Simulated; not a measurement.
# ZrIn3: the effect of functional

Crystal: ZrIn3.

```
In Zr
1.0
    -2.13152    2.13152    4.93511
     2.13152   -2.13152    4.93511
     2.13152    2.13152   -4.93511
In Zr
3 1
Direct
  0.50000 0.50000 0.00000
  0.75000 0.25000 0.50000
  0.25000 0.75000 0.50000
  0.00000 0.00000 0.00000
```

The cell comes from a database or a generator and needn't be the stable form of this composition.

Alike in all runs:

- Program: an electronic-structure code
- Task: band structure
- Potentials or basis: built-in PAW
- k mesh: 5 × 5 × 5
- Occupations: fermi-dirac, width 0.05 eV
- Spin: no spin polarisation

Q: One run gave: pressure -0.2 GPa. Which functional did it use?
A. r2SCAN
B. LDA
C. PBEsol

A: A.

```tsv
functional	cutoff	pressure (GPa)
LDA	420 eV	-4.9
PBEsol	420 eV	-2.4
r2SCAN	500 eV	-0.2
```

Caveats: all runs use coarse meshes; the PAW data sets come from PBE, with cores solved anew for the run's functional, which leaves a small shift of forces and pressure.

Not every run made on this cell is shown here.

Wall time of the runs with 4 atoms in the input: PBEsol band structure, 2.1 s; LDA band structure, 3.2 s; r2SCAN band structure, 4.1 s. They ran on 2 threads of AMD EPYC 9R45 (Zen 5). Each time covers all that its run computed. The hosts were shared, so the times are rough. The program was a development build.
